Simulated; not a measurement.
# A point defect in BN: Cu interstitial, part 2 of 4

Aim: make a Cu interstitial in a supercell of 48 atoms of BN, relax it, in the charges +1, 0, and find its formation energy, moment and surroundings.

DFT PBE+D3(BJ), scalar-relativistic, plane waves, PAW. Earlier steps stand in the parts before.

### Step 7. Charge 0, second spin start

From the relaxed positions the run starts again with a total moment of 3 μB; the lower of the two states is kept.

File input.yaml:

```yaml
crystal:
  lattice:
    - [-6.2652845342, -3.6172637124, 3.2948837584]
    - [-7.5183414411, 1.446905485, -3.2948837584]
    - [-2.5061138137, -7.2345274247, -3.2948837584]
  atoms:
    - { symbol: B, position: [1.0023582497, -7.12424e-05, -0.0019012865] }
    - { symbol: B, position: [0.8347804564, 0.7922537985, 0.0410695748] }
    - { symbol: B, position: [0.842274545, 0.0369605462, 0.7857513876] }
    - { symbol: B, position: [0.6654659624, 0.5854628052, 0.0850217233] }
    - { symbol: B, position: [0.1635951866, 0.2115521155, 0.9602404145] }
    - { symbol: B, position: [0.6557583493, 0.8425120652, 0.8409953096] }
    - { symbol: B, position: [0.1567322254, 0.4655786161, 0.7145832874] }
    - { symbol: B, position: [0.6790018205, 0.0764136231, 0.5756363937] }
    - { symbol: B, position: [0.1649829887, 0.7114040215, 0.4594295969] }
    - { symbol: B, position: [0.1678425515, 0.9589571498, 0.2074451467] }
    - { symbol: B, position: [0.4926676347, 0.3806384993, 0.1299581937] }
    - { symbol: B, position: [0.4676947959, 0.6473800061, 0.8990091464] }
    - { symbol: B, position: [1.0129248615, 0.2433261608, 0.7432233915] }
    - { symbol: B, position: [0.4763854685, 0.8947814137, 0.6395949113] }
    - { symbol: B, position: [1.0282080607, 0.4867205464, 0.4835738601] }
    - { symbol: B, position: [0.503475476, 0.1241831679, 0.3728083461] }
    - { symbol: B, position: [1.0110366134, 0.7450110653, 0.2428363748] }
    - { symbol: B, position: [0.3119405887, 0.4304544882, 0.9298941104] }
    - { symbol: B, position: [0.3164839916, 0.677591417, 0.6771856395] }
    - { symbol: B, position: [0.8577410544, 0.2752394087, 0.5244459388] }
    - { symbol: B, position: [0.3280603424, 0.9212280448, 0.4199351576] }
    - { symbol: B, position: [0.8594074282, 0.5265716925, 0.2739539619] }
    - { symbol: B, position: [0.6925811587, 0.3176005561, 0.31483102] }
    - { symbol: B, position: [0.3337796608, 0.1676224361, 0.1664387524] }
    - { symbol: "N", position: [0.1178683836, 0.5534314064, 0.5518019263] }
    - { symbol: "N", position: [0.9705950157, 0.333623647, 0.581295187] }
    - { symbol: "N", position: [0.9685764724, 0.5836896745, 0.3319153361] }
    - { symbol: "N", position: [0.8011573384, 0.122942961, 0.6244045394] }
    - { symbol: "N", position: [0.2659505144, 0.7727912622, 0.5207787713] }
    - { symbol: "N", position: [0.8236353396, 0.3605406046, 0.3559426714] }
    - { symbol: "N", position: [0.2781771951, 0.0149201988, 0.2636253609] }
    - { symbol: "N", position: [0.785375439, 0.6355197725, 0.13434149] }
    - { symbol: "N", position: [0.2716787366, 0.2692800602, 0.0178127546] }
    - { symbol: "N", position: [0.2472829237, 0.5320420544, 0.7825678516] }
    - { symbol: "N", position: [0.600716406, 0.9391439988, 0.6876195799] }
    - { symbol: "N", position: [0.6249775447, 0.1726037745, 0.4213870409] }
    - { symbol: "N", position: [0.1145398439, 0.8047988776, 0.3031815022] }
    - { symbol: "N", position: [0.6164010164, 0.4283242027, 0.176281557] }
    - { symbol: "N", position: [0.1121889609, 0.0562975817, 0.0544889741] }
    - { symbol: "N", position: [0.5906982262, 0.6957887318, 0.9455244003] }
    - { symbol: "N", position: [0.1096760487, 0.3076396745, 0.8062914323] }
    - { symbol: "N", position: [0.4376556646, 0.9778147565, 0.4765598525] }
    - { symbol: "N", position: [0.4453850229, 0.2227741934, 0.2214412749] }
    - { symbol: "N", position: [0.9466594285, 0.8473356864, 0.0958678926] }
    - { symbol: "N", position: [0.4179031387, 0.4898579085, 0.9895259572] }
    - { symbol: "N", position: [0.9488525903, 0.095767482, 0.8436624945] }
    - { symbol: "N", position: [0.7753507995, 0.8919892245, 0.890892485] }
    - { symbol: "N", position: [0.4019933448, 0.7532809427, 0.7502507545] }
    - { symbol: Cu, position: [0.6477144677, 0.5270605882, 0.6264602273], spin: 3.0 }
  host:
    lattice:
      - [1.2530569068, 0.7234527425, 3.2948837584]
      - [-1.2530569068, 0.7234527425, 3.2948837584]
      - [0.0, -1.446905485, 3.2948837584]
    atoms:
      - { symbol: B, position: [0.9996975441, 0.9996975441, 0.9996975441] }
      - { symbol: "N", position: [0.3327354559, 0.3327354559, 0.3327354559] }
basis:
  ecutwfc: 420
  xc_grid: 2
kpoints:
  mp_grid: { grid: [1, 1, 1], shift: [0.0, 0.0, 0.0] }
hamiltonian:
  xc: pbe
  dispersion: d3bj
scf:
  occupations: { method: gaussian, width: 0.01 }
output:
  forces: true
  stress: false
  eigenvalues: true
  populations: true
  charged_corrections:
    defect_position: [0.70833333, 0.55729167, 0.58854167]
    epsilon: [[6.5997, 0.0, 0.0], [0.0, 6.5997, 0.0], [0.0, 0.0, 3.0904]]
magnetization:
  spin_polarized: true
relax:
  adjacent_minimum: "off"
  f_tol: 0.025
  max_steps: 45
```

Started as:

```sh
> dft run input.yaml --threads 4 --pin off --max-ram 8192MiB --backend cpu --events-out ev --progress --plain --runs-dir out
```

The program printed, cut to the lines that bear on the results:

```text
Warning: RAYON_NUM_THREADS=4 ignored (pool sized by the plan → 4); use --threads N
[...]
Pseudopotentials: kind: paw
Pseudopotential: B, paw, valence charge 3, recommended cutoff 420 eV (normal), B.paw
Pseudopotential: N, paw, valence charge 5, recommended cutoff 420 eV (normal), N.paw
Pseudopotential: Cu, paw, valence charge 19, recommended cutoff 420 eV (normal), Cu.paw
Functional definition: PBE
[...]
Crystal: 49 atoms, lattice volume = 430.114 Å³
[...]
relax step   2: F+E_penalty+E_count = -19646.57552406 eV  Δ(F+E_penalty+E_count) = -1.189e-7 eV  max|allowed force component| = 2.015e-2 eV/Å  Δτ_max = 0.0000 Å  (4 SCF iters, accepted)
SCF converged after 4 iterations
Magnetization: 1.0000 μB (106.0000 up, 105.0000 down)
Absolute magnetization: 1.1287 μB (∫|ρ↑−ρ↓|, with the PAW one-centre terms)
Spin contamination: 0.0022 ħ² per cell (⟨S²⟩ above its minimum at these occupations)
[...]
```

### Step 8. The output, continued: Cu interstitial, charge +0, atoms relaxed at the host's cell, started again with a moment of 3 muB

Output, continued:

```text
Free energy (F): -19646.575524 eV
Harris-Foulkes:  -19646.575524 eV  (|F-HF|=2.40e-10)
Internal energy: -19646.575524 eV  (E = F + TS)
E sigma→0 (E₀):  -19646.575524 eV
Fermi energy:    8.697451 eV
--- Per-component energies (eV) ---
  E_band       = -879.560214
  E_kinetic    = 4701.967888
  E_local      = -14501.090896  (includes V_loc(G=0)·N_el)
  E_nonlocal   = 1783.989595
  E_hartree    = 5504.077605
  E_xc         = -2301.970085
  E_vxc        = -2860.870331  (∫ρ·V_xc dr)
  E_paw        = -6632.303130  (= ΣΔE_a)
  E_vpaw       = -1011.716751  (= ΣTr[D̂ρ^β])
  E_aug_tail   = 0.002659  (compensation charges beyond the density's cutoff)
  E_ewald      = -8193.789992
  E_disp       = -7.459168  (pairwise vdW)
  E_smearing   = -0.000000  (= −TS)
  E_closure    = -0.000000  (closes the sum)
  Σ components = -19646.575524   (vs F -19646.575524, Δ=0.00e0)
--- Forces (eV/Å), atoms counted from 1 ---
  atom   1  B      0.00498258     0.00122798    -0.00148461
  atom   2  B      0.00487445    -0.00529458    -0.01260448
  atom   3  B     -0.00156081     0.01509082     0.00264898
  atom   4  B     -0.00323422    -0.00654991     0.00730359
  atom   5  B     -0.00066049     0.00333561    -0.00960259
  atom   6  B      0.00340983     0.00458875     0.00012318
  atom   7  B     -0.00285254    -0.00581955    -0.00866240
  atom   8  B     -0.01608045     0.00069820     0.01219084
  atom   9  B     -0.00217729     0.00595974    -0.01053315
  atom  10  B      0.00188201    -0.00640718    -0.01022860
  atom  11  B      0.00711427    -0.00476064    -0.00749584
  atom  12  B      0.00815783    -0.01666379    -0.00074070
  atom  13  B     -0.00521356    -0.00415042     0.00228827
  atom  14  B     -0.01274013     0.01660046     0.00301255
  atom  15  B     -0.01295269    -0.00796258    -0.00990539
  atom  16  B      0.00133695     0.00626055    -0.00094761
  atom  17  B     -0.00158784    -0.00333151     0.00684750
  atom  18  B     -0.00322447     0.00404281     0.00191775
  atom  19  B      0.01093547     0.00889701    -0.00642274
  atom  20  B      0.00548680     0.00825719    -0.00129386
  atom  21  B     -0.00266849    -0.00296895     0.00108648
  atom  22  B      0.00607651    -0.01074444     0.01575777
  atom  23  B     -0.00703437    -0.00627338     0.01266504
  atom  24  B     -0.01163719    -0.01104385    -0.00450768
  atom  25  N     -0.00922997    -0.00383933     0.01200577
  atom  26  N      0.00346110     0.01074328    -0.00053806
  atom  27  N      0.01738997     0.02014570     0.00492196
  atom  28  N      0.01460876    -0.01389780    -0.00009924
  atom  29  N     -0.00462972    -0.00567951    -0.00025526
  atom  30  N     -0.01546723     0.01646438     0.00700351
  atom  31  N      0.00064158    -0.00481200     0.00305533
  atom  32  N     -0.00165843     0.00152895     0.00024804
  atom  33  N     -0.00507281     0.00328404     0.00006214
  atom  34  N      0.00088467    -0.00014810    -0.00517357
  atom  35  N     -0.00085124    -0.01980017    -0.00818250
  atom  36  N      0.00031235    -0.00907746    -0.00463065
  atom  37  N     -0.00186462    -0.00466498     0.00054327
  atom  38  N     -0.00999116     0.00845046    -0.00388092
  atom  39  N     -0.00204667    -0.00027172     0.00784682
  atom  40  N     -0.01868360    -0.00105594    -0.00511770
  atom  41  N     -0.00534694    -0.00074632     0.00249053
  atom  42  N      0.01904935    -0.00007488    -0.00519228
  atom  43  N      0.01165767     0.00861589     0.00385290
  atom  44  N      0.00185944     0.00315568     0.00739784
  atom  45  N      0.00803673     0.01165985    -0.00753061
  atom  46  N      0.00876761     0.00187043     0.00451421
  atom  47  N      0.00649510     0.00204484     0.00942706
  atom  48  N      0.01645609     0.01075043    -0.00793987
  atom  49  Cu    -0.00540688    -0.01763474     0.00376156
  max |Σ_I F_I| component: 3.32e-6 eV/Å
--- Band table (eV) ---
[... 2 lines left out ...]
--- Relaxed structure (2 steps of the walk, 2 accepted, 0 SCFs on fresh bases) ---
  F+E_penalty+E_count = -19646.57552406 eV   max|allowed force component| = 2.015e-2 eV/Å
  atoms:
    - { symbol: B, position: [1.0023582497, -7.124240000005999e-5, -0.0019012864999999879] }
    - { symbol: B, position: [0.8347804564000001, 0.7922537985000001, 0.041069574799999994] }
    - { symbol: B, position: [0.842274545, 0.03696054619999999, 0.7857513875999999] }
    - { symbol: B, position: [0.6654659624, 0.5854628052000002, 0.08502172329999995] }
    - { symbol: B, position: [0.1635951866, 0.21155211549999997, 0.9602404145000001] }
    - { symbol: B, position: [0.6557583493000001, 0.8425120652, 0.8409953096] }
    - { symbol: B, position: [0.15673222539999998, 0.46557861610000006, 0.7145832874000001] }
    - { symbol: B, position: [0.6790018205, 0.07641362309999998, 0.5756363937000001] }
    - { symbol: B, position: [0.1649829887000001, 0.7114040215, 0.45942959689999996] }
    - { symbol: B, position: [0.16784255149999994, 0.9589571498, 0.20744514670000005] }
    - { symbol: B, position: [0.4926676347000001, 0.38063849929999993, 0.12995819370000003] }
    - { symbol: B, position: [0.4676947959000002, 0.6473800060999999, 0.8990091464000001] }
    - { symbol: B, position: [1.0129248615, 0.24332616079999989, 0.7432233915000002] }
    - { symbol: B, position: [0.47638546850000013, 0.8947814137000001, 0.6395949113] }
    - { symbol: B, position: [1.0282080607, 0.4867205464, 0.4835738601] }
    - { symbol: B, position: [0.5034754759999999, 0.12418316789999996, 0.3728083461000001] }
    - { symbol: B, position: [1.0110366134, 0.7450110653, 0.24283637479999998] }
    - { symbol: B, position: [0.31194058870000013, 0.4304544882000001, 0.9298941104] }
    - { symbol: B, position: [0.3164839916, 0.6775914169999999, 0.6771856395000001] }
    - { symbol: B, position: [0.8577410543999999, 0.2752394087000001, 0.5244459388] }
    - { symbol: B, position: [0.3280603423999999, 0.9212280447999999, 0.4199351576] }
    - { symbol: B, position: [0.8594074282, 0.5265716925000001, 0.27395396189999993] }
    - { symbol: B, position: [0.6925811586999999, 0.31760055610000004, 0.31483101999999996] }
    - { symbol: B, position: [0.3337796608, 0.16762243609999997, 0.1664387524] }
    - { symbol: N, position: [0.11786838360000007, 0.5534314064, 0.5518019263] }
    - { symbol: N, position: [0.9705950156999998, 0.3336236470000001, 0.581295187] }
    - { symbol: N, position: [0.9685764724, 0.5836896745000001, 0.33191533609999996] }
    - { symbol: N, position: [0.8011573384, 0.12294296100000002, 0.6244045393999998] }
    - { symbol: N, position: [0.26595051440000017, 0.7727912622000002, 0.5207787713] }
    - { symbol: N, position: [0.8236353396, 0.36054060459999987, 0.3559426714000001] }
    - { symbol: N, position: [0.2781771951, 0.014920198800000032, 0.2636253609] }
    - { symbol: N, position: [0.785375439, 0.6355197725000001, 0.13434148999999998] }
    - { symbol: N, position: [0.27167873659999997, 0.2692800602, 0.017812754600000005] }
    - { symbol: N, position: [0.24728292370000005, 0.5320420543999999, 0.7825678516] }
    - { symbol: N, position: [0.6007164060000001, 0.9391439988000003, 0.6876195799] }
    - { symbol: N, position: [0.6249775447000001, 0.1726037745, 0.42138704090000006] }
    - { symbol: N, position: [0.11453984390000022, 0.8047988776000001, 0.30318150220000006] }
    - { symbol: N, position: [0.6164010164, 0.4283242027, 0.17628155700000003] }
    - { symbol: N, position: [0.1121889609, 0.0562975817, 0.05448897409999999] }
    - { symbol: N, position: [0.5906982262000002, 0.6957887318, 0.9455244003] }
    - { symbol: N, position: [0.10967604870000003, 0.3076396745000001, 0.8062914322999999] }
    - { symbol: N, position: [0.4376556645999999, 0.9778147564999999, 0.4765598525] }
    - { symbol: N, position: [0.4453850229, 0.2227741934, 0.22144127489999996] }
    - { symbol: N, position: [0.9466594285000001, 0.8473356864000001, 0.09586789259999996] }
    - { symbol: N, position: [0.41790313870000007, 0.4898579085, 0.9895259572] }
    - { symbol: N, position: [0.9488525903000001, 0.09576748200000015, 0.8436624944999999] }
    - { symbol: N, position: [0.7753507995000002, 0.8919892245000002, 0.890892485] }
    - { symbol: N, position: [0.4019933448, 0.7532809427, 0.7502507545] }
    - { symbol: Cu, position: [0.6477144677, 0.5270605882, 0.6264602273] }
--- Löwdin populations: 49 sites ---
  site symbol       q [e]    m [muB]
     0      B      2.6185     0.0020
     1      B      2.6162     0.0090
     2      B      2.6133     0.0011
     3      B      2.6137     0.0023
     4      B      2.6181     0.0079
     5      B      2.6166     0.0058
     6      B      2.6244     0.0346
     7      B      2.6154     0.0120
     8      B      2.6219     0.0228
     9      B      2.6187     0.0045
    10      B      2.6221     0.0153
    11      B      2.7098     0.0045
    12      B      2.6358     0.0308
    13      B      2.6555     0.0328
    14      B      2.6782     0.0368
    15      B      2.6142     0.0030
    16      B      2.6229     0.0093
    17      B      2.6314     0.0036
    18      B      2.7635     0.0889
    19      B      2.7957     0.0993
    20      B      2.6172     0.0018
    21      B      2.6632     0.0030
    22      B      2.6204     0.0187
    23      B      2.6211     0.0107
    24      N      5.3286    -0.0027
    25      N      5.3336     0.0172
    26      N      5.3351    -0.0000
    27      N      5.3272     0.0168
    28      N      5.3232     0.0061
    29      N      5.3316     0.0773
    30      N      5.3257     0.0009
    31      N      5.3264     0.0001
    32      N      5.3223    -0.0014
    33      N      5.3243     0.0204
    34      N      5.3265    -0.0037
    35      N      5.3328     0.0118
    36      N      5.3256     0.0005
    37      N      5.3257    -0.0001
    38      N      5.3240     0.0008
    39      N      5.3251    -0.0011
    40      N      5.3230    -0.0039
    41      N      5.3309     0.0121
    42      N      5.3259     0.0015
    43      N      5.3259    -0.0012
    44      N      5.3253    -0.0002
    45      N      5.3307     0.0108
    46      N      5.3252    -0.0006
    47      N      5.3338     0.0493
    48     Cu     18.3165     0.2804
  spilling = 0.006622 (of n_electrons = 211.000000)
```

Run time: 13 s. Hardware: 4 threads of Arm Neoverse V1, shared host; peak memory 0.76 GiB.

Step by step:

| step | energy from step 1 (eV/cell) | largest force component (eV/Å) |
| --- | --- | --- |
| 1 | 0.0000 | 0.0201 |
| 2 | 0.0000 | 0.0201 |

Step 1 is the start. Step 2 solves the same geometry again.

Total moment 1.00 μB. The largest moments inside atomic spheres (μB): Cu49 (0.06).

Both starts end within 3 meV of each other, with 1.00 and 1.00 μB.

### Step 9. Relaxing the defect, charge +1


input.yaml: that of step 7 with these lines changed.

```diff
@@ -54,3 +54,3 @@
     - { symbol: "N", position: [0.4019933448, 0.7532809427, 0.7502507545] }
-    - { symbol: Cu, position: [0.6477144677, 0.5270605882, 0.6264602273], spin: 3.0 }
+    - { symbol: Cu, position: [0.6477144677, 0.5270605882, 0.6264602273], spin: 2.0 }
   host:
@@ -63,2 +63,3 @@
       - { symbol: "N", position: [0.3327354559, 0.3327354559, 0.3327354559] }
+total_charge: 1
 basis:
```

Started as:

```sh
> dft run input.yaml --threads 4 --pin off --max-ram 8192MiB --backend cpu --events-out ev --progress --plain --runs-dir out
```

The program printed, cut to the lines that bear on the results:

```text
Warning: RAYON_NUM_THREADS=4 ignored (pool sized by the plan → 4); use --threads N
[...]
[... 5 set-up lines as earlier in the session ...]
[...]
Crystal: 49 atoms, lattice volume = 430.114 Å³
Basis set: ecut = 420 eV, 8403 PW (Γ), exchange–correlation on 108×120×120 points (8 copies of the dense FFT grid, shifted against one another)
[...]
WARN: the starting moments were not kept: the SCF closed with an absolute magnetisation of 1.9e-4 μB, where they sum to 2 μB in size (1 site). That is at most 0.1 of that sum. Measured as dr2_m measures the in/out step, that magnetisation stands 2.5e-9 eV from none, at or under the [...]
relax step   1: F+E_penalty+E_count = -19655.03280837 eV  Δ(F+E_penalty+E_count) = +0.000e0 eV  max|allowed force component| = 1.923e0 eV/Å  Δτ_max = 0.0000 Å  (13 SCF iters, dr2 threshold 1.56e-5 eV, accepted)
[...]
Starting moments: Σ|m| = 2 μB on 1 of 49 sites; this step starts from the density that it was given
[...]
SCF iter   1: F=—  HF=-19655.498524 eV  |F-HF|=—  |Δ(HF+E_count)|=         —  Δρ=7.49e-3 (↑6.41e-3 ↓7.49e-3)  dr2=4.03e-1  dr2_m=7.74e-2  M=0.000 μB ∫|m|=0.011 μB  β_m=0.30  ethr=1.92e-4  ⟨swp⟩=1.0  Hψ=1044  notcnv=0  defer=88
[...]
spin=Collinear: Resta preconditioning applied to the charge; magnetization (m = ρ↑ − ρ↓) channel mixes plain (no charge-response kernel on spin).
```

### Step 10. The output, continued: Cu interstitial, charge +1, atoms relaxed at the host's cell

The log, continued, cut to the lines that bear on the results:

```text
SCF iter   2: F=—  HF=-19655.450748 eV  |F-HF|=—  |Δ(HF+E_count)|=   4.78e-2  Δρ=5.18e-3 (↑4.44e-3 ↓5.18e-3)  dr2=1.74e-1  dr2_m=3.80e-2  M=0.000 μB ∫|m|=0.008 μB  β_m=0.60  ethr=1.92e-4  ⟨swp⟩=2.0  Hψ=234  notcnv=0  defer=88
[...]
relax step   2: F+E_penalty+E_count = -19655.42857675 eV  Δ(F+E_penalty+E_count) = -3.958e-1 eV  max|allowed force component| = 9.026e-1 eV/Å  Δτ_max = 0.1191 Å  (7 SCF iters, dr2 threshold 1.00e-4 eV, accepted)
[...]
--- Forces (eV/Å), atoms counted from 1 ---
  atom   1  B      0.00230776     0.00015836     0.00212686
  atom   2  B      0.00175632    -0.00074808     0.00159937
  atom   3  B     -0.00221050     0.00330886    -0.00033858
  atom   4  B      0.00021537     0.00107643     0.00108500
  atom   5  B      0.00192829     0.00398076     0.00103753
  atom   6  B      0.00445691     0.00267577     0.00067790
  atom   7  B     -0.00116374    -0.00009932     0.00166251
  atom   8  B      0.00182358    -0.00369150     0.00001284
[...]
```

[end of part 2 of 4]
